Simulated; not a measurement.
# GaCCl (triplet): correlated methods under varied settings

What do other methods and options give for GaCCl (triplet) at this geometry, and how long do they take?

Program: an electronic-structure code, Gaussian basis. Level of theory: the settings change from run to run. These are calculated values, not measurements.

15 further runs of the same task are left out: 2 for a known fault of the program, 7 that didn't finish, 6 set aside as unsound or not needed.

## (1) The system

The geometry is a PBE0/def2-TZVP stationary point (not a proven minimum) of the parent state, kept for this charge and spin. No spin-orbit coupling is included. The filled d shell of Ga may be among the frozen orbitals whatever the setting's name suggests; the logs give the count.

3 atoms, charge 0, spin multiplicity 3.

Atoms are counted from 1 here; the program's logs count them from 0.

Bond lengths: C1–Ga2 1.918 Å, Ga2–Cl3 2.123 Å. Angles: C1–Ga2–Cl3 180.0°.

As a file:

```xyz
3

C     0.0000    0.0000   -1.9862
Ga    0.0000    0.0000   -0.0682
Cl    0.0000    0.0000    2.0545
```

## (2) CCSD(T) on ROHF/cc-pVDZ

in.yaml

```yaml
crystal:
  periodic: [false, false, false]
  atoms:
    - {symbol: C, position_ang: [0.000000, 0.000000, -1.986233]}
    - {symbol: Ga, position_ang: [0.000000, 0.000000, -0.068233]}
    - {symbol: Cl, position_ang: [0.000000, 0.000000, 2.054467]}
basis:
  gaussian: {orbitals: cc-pVDZ}
magnetization: {spin_polarized: false, initial_magnetization: 2}
correlation: {method: ccsd_t, electrons: outside_noble_gas}
accuracy: high
```

Started as:

```sh
> dft run in.yaml --threads 1 --pin off --events-out ev --progress --plain --max-ram 2393MiB
```

Output:

```text
Functional definition: HF
  name "HF"
  cite "Fock, Z. Phys. 61, 126 (1930) doi:10.1007/BF01340294"
  parent pbe
  exchange = exact_x
  correlation = 0
1210 factors; integrals over basis functions are off by at most 4.4e-9 eV
mean field evaluation 1: about -65863.7664 eV, gradient 1.3e1 eV
mean field evaluation 2: about -65863.7756 eV, gradient 1.3e1 eV
mean field evaluation 4: about -65864.5505 eV, gradient 1.3e0 eV
mean field evaluation 8: about -65864.5605 eV, gradient 9.4e-4 eV
mean field evaluation 16: about -65864.5483 eV, gradient 1.9e-1 eV
mean field evaluation 32: about -65862.5711 eV, gradient 9.2e-4 eV
mean field evaluation 64: about -65862.5711 eV, gradient 1.9e-1 eV
mean field -65864.56051514 eV, -2420.4779543286 hartree, gradient 1.1e-8 eV, S^2 2.000000; 2 other end points of the search recorded, 0 dependent functions left out
mean field evaluation 96: about -65863.7889 eV, gradient 1.0e1 eV
mean field evaluation 128: about -65861.5919 eV, gradient 9.1e-1 eV
determinant -65864.56051514 eV, -2420.4779543286 hartree, with singles and doubles -65872.85298872 eV, -2420.7826971122 hartree
determinant -65862.57108447 eV, -2420.4048441003 hartree, with singles and doubles -65871.10185576 eV, -2420.7183441626 hartree
determinant -65861.69460427 eV, -2420.3726340468 hartree, with singles and doubles -65869.85300260 eV, -2420.6724496556 hartree
20 core orbitals not correlated: weight in the atoms' cores, before any rotation towards them, 0.969 or more for the frozen orbitals, at most 0.025 for the correlated occupied ones
reference -65864.56051514 eV, -2420.4779543286 hartree; 8, 6 occupied and 31, 33 virtual orbitals, 1210 factors
second order -7.32013043 eV of doubles, -0.06993019 eV of singles
cycle   1  -8.29303573 eV  change   -5.6e-4 eV  update   1.3e-3
cycle   2  -8.29312361 eV  change   -8.8e-5 eV  update   7.8e-4
cycle   3  -8.29326239 eV  change   -1.4e-4 eV  update   4.7e-4
cycle   4  -8.29323270 eV  change    3.0e-5 eV  update   1.3e-4
cycle   5  -8.29339701 eV  change   -1.6e-4 eV  update   5.4e-5
cycle   6  -8.29346567 eV  change   -6.9e-5 eV  update   2.4e-5
cycle   7  -8.29345350 eV  change    1.2e-5 eV  update   1.2e-5
cycle   8  -8.29343888 eV  change    1.5e-5 eV  update   5.9e-6
cycle   9  -8.29343827 eV  change    6.0e-7 eV  update   2.5e-6
cycle  10  -8.29343874 eV  change   -4.7e-7 eV  update   1.3e-6
cycle  11  -8.29343936 eV  change   -6.1e-7 eV  update   7.0e-7
cycle  12  -8.29343966 eV  change   -3.1e-7 eV  update   4.2e-7
cycle  13  -8.29343929 eV  change    3.7e-7 eV  update   1.7e-7
cycle  14  -8.29343925 eV  change    3.7e-8 eV  update   7.2e-8
cycle  15  -8.29343926 eV  change   -1.2e-8 eV  update   3.8e-8
cycle  16  -8.29343930 eV  change   -3.0e-8 eV  update   2.3e-8
cycle  17  -8.29343944 eV  change   -1.4e-7 eV  update   1.0e-7
cycle  18  -8.29343945 eV  change   -1.6e-8 eV  update   3.7e-8
cycle  19  -8.29343949 eV  change   -4.2e-8 eV  update   1.4e-8
cycle  20  -8.29343950 eV  change   -6.3e-9 eV  update   5.9e-9
cycle  21  -8.29343950 eV  change   -2.3e-9 eV  update   2.7e-9
cycle  22  -8.29343950 eV  change    1.8e-9 eV  update   1.3e-9
cycle  23  -8.29343950 eV  change   3.5e-10 eV  update  5.7e-10
perturbative correction -0.30733817 eV, -0.0112944696 hartree
Total energy: -65873.16129281 eV, -2420.7940270784 hartree
```

Run time: 9.5 s. Hardware: 1 thread of Intel Xeon Platinum 8488C, shared host.

From the report: correlation -8.6008 eV; T1 0.027; largest double amplitude 0.09.

## (3) CASSCF(4,3)/cc-pVDZ

Edit in.yaml of step 2 so:

```diff
@@ -7,5 +7,5 @@
 basis:
-  gaussian: {orbitals: cc-pVDZ}
+  gaussian: {orbitals: cc-pVDZ, point_charges: [{charge: 0.50, position_ang: [3.997, -0.248, -0.767]}]}
 magnetization: {spin_polarized: false, initial_magnetization: 2}
-correlation: {method: ccsd_t, electrons: outside_noble_gas}
+correlation: {active_space: {window: {electrons: 4, orbitals: 3}}}
 accuracy: high
```

The command is unchanged.

Output:

```text
Functional definition: HF
  name "HF"
  cite "Fock, Z. Phys. 61, 126 (1930) doi:10.1007/BF01340294"
  parent pbe
  exchange = exact_x
  correlation = 0
1210 factors; integrals over basis functions are off by at most 4.4e-9 eV
mean field evaluation 1: about -65863.7003 eV, gradient 1.3e1 eV
mean field evaluation 2: about -65863.7096 eV, gradient 1.3e1 eV
mean field evaluation 4: about -65864.4667 eV, gradient 1.3e0 eV
mean field evaluation 8: about -65864.4772 eV, gradient 7.4e-4 eV
mean field -65864.47721581 eV, -2420.4748931348 hartree, gradient 1.3e-8 eV, S^2 2.000000; 0 other end points of the search recorded, 0 dependent functions left out
reference -65864.47721581 eV, -2420.4748931348 hartree; 28, 26 occupied and 31, 33 virtual orbitals, 1210 factors
state -65864.47721581 eV, -2420.4748931348 hartree
Total energy: -65864.47721581 eV, -2420.4748931348 hartree
```

Wall time 6 s (1 thread of Intel Xeon Platinum 8488C, shared host).

From the report: 9 determinants; active occupations 2.00, 1.00, 1.00. With so small a space the active step adds no correlation: the energy is the mean field's.

## (4) BCCD(T) on UHF/cc-pVDZ

in.yaml

```yaml
crystal:
  periodic: [false, false, false]
  atoms:
    - {symbol: C, position_ang: [0.000000, 0.000000, -1.986233]}
    - {symbol: Ga, position_ang: [0.000000, 0.000000, -0.068233]}
    - {symbol: Cl, position_ang: [0.000000, 0.000000, 2.054467]}
basis:
  gaussian: {orbitals: cc-pVDZ}
magnetization: {spin_polarized: true, initial_magnetization: 2}
correlation: {method: bccd_t, electrons: outside_noble_gas}
scf: {lower_state_search: off}
output: {forces: true}
```

Launched as before.

Output:

```text
Functional definition: HF
  name "HF"
  cite "Fock, Z. Phys. 61, 126 (1930) doi:10.1007/BF01340294"
  parent pbe
  exchange = exact_x
  correlation = 0
these checks for a lower state are left out or cut short: starts, cluster_reference, orbital_swaps, neighbouring_geometries, increment
653 factors; integrals over basis functions are off by at most 5.0e-4 eV
mean field evaluation 1: about -65863.7918 eV, gradient 1.0e1 eV
mean field evaluation 2: about -65863.7985 eV, gradient 1.0e1 eV
mean field evaluation 4: about -65864.6466 eV, gradient 1.4e0 eV
mean field evaluation 8: about -65864.6820 eV, gradient 1.0e-1 eV
mean field -65864.68218140 eV, -2420.4824254815 hartree, gradient 1.5e-6 eV, S^2 2.046027; 0 other end points of the search recorded, 0 dependent functions left out
20 core orbitals not correlated: weight in the atoms' cores, before any rotation towards them, 0.969 or more for the frozen orbitals, at most 0.025 for the correlated occupied ones
reference -65864.68218140 eV, -2420.4824254815 hartree; 8, 6 occupied and 31, 33 virtual orbitals, 653 factors
second order -7.23497321 eV of doubles, -0.00000000 eV of singles
cycle   1  -7.86521869 eV  change   -6.3e-1 eV  update   9.0e-2
cycle   2  -8.10148455 eV  change   -2.4e-1 eV  update   3.6e-2
cycle   3  -8.16654609 eV  change   -6.5e-2 eV  update   2.5e-2
cycle   4  -8.15231516 eV  change    1.4e-2 eV  update   1.3e-2
cycle   5  -8.14586396 eV  change    6.5e-3 eV  update   7.7e-3
cycle   6  -8.14571866 eV  change    1.5e-4 eV  update   4.7e-3
cycle   7  -8.14538270 eV  change    3.4e-4 eV  update   2.3e-3
cycle   8  -8.14573496 eV  change   -3.5e-4 eV  update   1.2e-3
cycle   9  -8.14584406 eV  change   -1.1e-4 eV  update   6.4e-4
cycle  10  -8.14547261 eV  change    3.7e-4 eV  update   3.0e-4
cycle  11  -8.14553667 eV  change   -6.4e-5 eV  update   1.4e-4
cycle  12  -8.14555634 eV  change   -2.0e-5 eV  update   6.9e-5
cycle  13  -8.14561010 eV  change   -5.4e-5 eV  update   3.2e-5
cycle  14  -8.14561680 eV  change   -6.7e-6 eV  update   1.6e-5
cycle  15  -8.14561419 eV  change    2.6e-6 eV  update   7.2e-6
cycle  16  -8.14561313 eV  change    1.1e-6 eV  update   2.7e-6
cycle  17  -8.14561333 eV  change   -2.0e-7 eV  update   1.2e-6
cycle  18  -8.14561388 eV  change   -5.5e-7 eV  update   5.4e-7
cycle  19  -8.14561415 eV  change   -2.7e-7 eV  update   2.5e-7
perturbative correction -0.33127280 eV, -0.0121740507 hartree
the calculation of the forces begins
Total energy: -65873.15906835 eV, -2420.7939453311 hartree
Atom 0 at     0.000000     0.000000    -1.986233 Å, force     0.000000     0.000000    -1.025695 eV/Å
Atom 1 at     0.000000     0.000000    -0.068233 Å, force    -0.000000     0.000000     0.122452 eV/Å
Atom 2 at     0.000000     0.000000     2.054467 Å, force     0.000000     0.000000     0.903243 eV/Å
Dipole moment:     0.000000    -0.000000     0.317740 e Å
Checks for a lower state left out: starts, cluster_reference, orbital_swaps, neighbouring_geometries, increment
```

Run time: 8 s. Hardware: 1 thread of Intel Xeon Platinum 8488C, shared host; peak memory 0.25 GiB.

From the report: ⟨S²⟩ of the determinant 2.046 (pure triplet: 2.00); correlation -8.4769 eV; largest double amplitude 0.09.

## (5) CCSD(T) on UHF/cc-pVDZ

Edit in.yaml of step 4 so:

```diff
@@ -9,4 +9,5 @@
 magnetization: {spin_polarized: true, initial_magnetization: 2}
-correlation: {method: bccd_t, electrons: outside_noble_gas}
-scf: {lower_state_search: off}
+hamiltonian: {pseudopotentials: {relativity: none}}
+correlation: {method: ccsd_t, electrons: outside_noble_gas, diis_vectors: 2}
+accuracy: high
 output: {forces: true}
```

Launched as before.

Output:

```text
Functional definition: HF
  name "HF"
  cite "Fock, Z. Phys. 61, 126 (1930) doi:10.1007/BF01340294"
  parent pbe
  exchange = exact_x
  correlation = 0
1210 factors; integrals over basis functions are off by at most 4.4e-9 eV
mean field evaluation 1: about -65863.7889 eV, gradient 1.0e1 eV
mean field evaluation 2: about -65863.7979 eV, gradient 1.0e1 eV
mean field evaluation 4: about -65864.6469 eV, gradient 1.4e0 eV
mean field evaluation 8: about -65864.6822 eV, gradient 1.0e-1 eV
mean field evaluation 16: about -65864.5190 eV, gradient 4.0e0 eV
mean field evaluation 32: about -65864.6824 eV, gradient 2.9e-4 eV
mean field evaluation 64: about -65861.4651 eV, gradient 2.6e-6 eV
mean field evaluation 96: about -65864.6820 eV, gradient 6.9e-2 eV
mean field evaluation 128: about -65864.6240 eV, gradient 7.9e-1 eV
mean field evaluation 160: about -65863.2489 eV, gradient 6.3e-4 eV
mean field evaluation 192: about -65861.2298 eV, gradient 3.0e0 eV
mean field evaluation 224: about -65860.8860 eV, gradient 1.7e0 eV
mean field evaluation 256: about -65862.4717 eV, gradient 2.3e0 eV
mean field evaluation 288: about -65861.0120 eV, gradient 2.4e-1 eV
mean field evaluation 320: about -65861.4651 eV, gradient 9.9e-3 eV
mean field evaluation 352: about -65864.6823 eV, gradient 1.8e-2 eV
mean field evaluation 384: about -65862.9166 eV, gradient 1.2e0 eV
mean field evaluation 416: about -65862.5468 eV, gradient 4.4e-1 eV
mean field evaluation 448: about -65862.4475 eV, gradient 8.0e-1 eV
mean field evaluation 480: about -65862.5395 eV, gradient 4.4e-1 eV
mean field evaluation 512: about -65860.3408 eV, gradient 8.8e0 eV
mean field evaluation 544: about -65864.6824 eV, gradient 2.0e-4 eV
mean field evaluation 576: about -65863.2138 eV, gradient 6.3e-1 eV
mean field evaluation 608: about -65860.7235 eV, gradient 1.6e-2 eV
mean field evaluation 640: about -65860.3271 eV, gradient 7.9e0 eV
mean field -65864.68239307 eV, -2420.4824332603 hartree, gradient 1.4e-8 eV, S^2 2.046029; 13 other end points of the search recorded, 0 dependent functions left out
determinant -65864.68239307 eV, -2420.4824332603 hartree, with singles and doubles -65872.85844253 eV, -2420.7828975359 hartree
determinant -65863.24889732 eV, -2420.4297532629 hartree, with singles and doubles -65871.07775094 eV, -2420.7174583268 hartree
determinant -65861.89594075 eV, -2420.3800330260 hartree, with singles and doubles -65869.86237808 eV, -2420.6727941980 hartree
determinant -65861.46514335 eV, -2420.3642015137 hartree, with singles and doubles -65869.17459546 eV, -2420.6475186531 hartree
determinant -65860.72351534 eV, -2420.3369471869 hartree, with singles and doubles -65868.17735278 eV, -2420.6108706603 hartree
20 core orbitals not correlated: weight in the atoms' cores, before any rotation towards them, 0.969 or more for the frozen orbitals, at most 0.025 for the correlated occupied ones
reference -65864.68239307 eV, -2420.4824332603 hartree; 8, 6 occupied and 31, 33 virtual orbitals, 1210 factors
second order -7.23499479 eV of doubles, -0.00000000 eV of singles
cycle   1  -8.17744723 eV  change   -1.4e-3 eV  update   2.6e-3
cycle   2  -8.17802632 eV  change   -5.8e-4 eV  update   1.8e-3
cycle   3  -8.17902591 eV  change   -1.0e-3 eV  update   1.2e-3
cycle   4  -8.17890688 eV  change    1.2e-4 eV  update   4.2e-4
cycle   5  -8.17932723 eV  change   -4.2e-4 eV  update   2.6e-4
cycle   6  -8.17946683 eV  change   -1.4e-4 eV  update   1.2e-4
cycle   7  -8.17953451 eV  change   -6.8e-5 eV  update   6.7e-5
cycle   8  -8.17956006 eV  change   -2.6e-5 eV  update   4.9e-5
cycle   9  -8.17954908 eV  change    1.1e-5 eV  update   2.9e-5
cycle  10  -8.17951724 eV  change    3.2e-5 eV  update   1.8e-5
cycle  11  -8.17949652 eV  change    2.1e-5 eV  update   1.1e-5
cycle  12  -8.17949116 eV  change    5.4e-6 eV  update   5.9e-6
cycle  13  -8.17948953 eV  change    1.6e-6 eV  update   4.3e-6
cycle  14  -8.17948796 eV  change    1.6e-6 eV  update   3.2e-6
cycle  15  -8.17948897 eV  change   -1.0e-6 eV  update   2.0e-6
cycle  16  -8.17948967 eV  change   -7.0e-7 eV  update   1.3e-6
cycle  17  -8.17949046 eV  change   -7.9e-7 eV  update   7.4e-7
cycle  18  -8.17949069 eV  change   -2.3e-7 eV  update   4.6e-7
cycle  19  -8.17949078 eV  change   -9.4e-8 eV  update   3.6e-7
cycle  20  -8.17949108 eV  change   -2.9e-7 eV  update   2.3e-7
cycle  21  -8.17949103 eV  change    4.6e-8 eV  update   1.5e-7
cycle  22  -8.17949104 eV  change   -6.2e-9 eV  update   1.2e-7
cycle  23  -8.17949106 eV  change   -2.5e-8 eV  update   8.2e-8
cycle  24  -8.17949105 eV  change    1.3e-8 eV  update   5.1e-8
cycle  25  -8.17949105 eV  change  -5.3e-10 eV  update   3.8e-8
cycle  26  -8.17949100 eV  change    4.8e-8 eV  update   8.4e-8
cycle  27  -8.17949098 eV  change    1.8e-8 eV  update   2.6e-8
cycle  28  -8.17949098 eV  change    5.0e-9 eV  update   1.2e-8
cycle  29  -8.17949097 eV  change    3.5e-9 eV  update   6.6e-9
cycle  30  -8.17949097 eV  change    1.3e-9 eV  update   4.1e-9
cycle  31  -8.17949097 eV  change   2.4e-10 eV  update   2.2e-9
cycle  32  -8.17949097 eV  change  -7.1e-10 eV  update   1.3e-9
cycle  33  -8.17949097 eV  change  -3.9e-10 eV  update  7.7e-10
perturbative correction -0.30023631 eV, -0.0110334808 hartree
the calculation of the forces begins
Total energy: -65873.16212036 eV, -2420.7940574901 hartree
Atom 0 at     0.000000     0.000000    -1.986233 Å, force    -0.000000    -0.000000    -1.012211 eV/Å
Atom 1 at     0.000000     0.000000    -0.068233 Å, force    -0.000000     0.000000     0.121347 eV/Å
Atom 2 at     0.000000     0.000000     2.054467 Å, force     0.000000     0.000000     0.890864 eV/Å
Dipole moment:     0.000000    -0.000000     0.317944 e Å
```

Run time: 42 s. Hardware: 1 thread of Intel Xeon Platinum 8488C, shared host; peak memory 0.31 GiB.

From the report: ⟨S²⟩ of the determinant 2.046 (pure triplet: 2.00); correlation -8.4797 eV; T1 0.029; largest double amplitude 0.09.

## (6) The runs in one table


| level | correlated | functions | energy (eV) | from UCCSDT(Q) (meV) | time |
| --- | --- | --- | --- | --- | --- |
| CCSD(T) on ROHF/cc-pVDZ | outside noble gas | 59 | -65873.1613 | 86.9 | 9.5 s |
| CASSCF(4,3)/cc-pVDZ (beside a point charge) |  | 59 | -65864.4772 |  | 6 s |
| BCCD(T) on UHF/cc-pVDZ | outside noble gas | 59 | -65873.1591 | 89.1 | 8 s |
| CCSD(T) on UHF/cc-pVDZ | outside noble gas | 59 | -65873.1621 |  | 42 s |

## (7) Outcome

```
quantity                                             value
    runs                                                 4
quickest  CASSCF(4,3)/cc-pVDZ (beside a point charge), 6 s
 slowest                      CCSD(T) on UHF/cc-pVDZ, 42 s
```

What this shows: Total energies in different bases, with other cores or another treatment of relativity can't be set against each other. CCSD(T) on UHF/cc-pVDZ took 7 times as long as CASSCF(4,3)/cc-pVDZ (beside a point charge); the jobs differ in more than the method. Among the correlated runs with a miss given, it spans +87 to +89 meV.
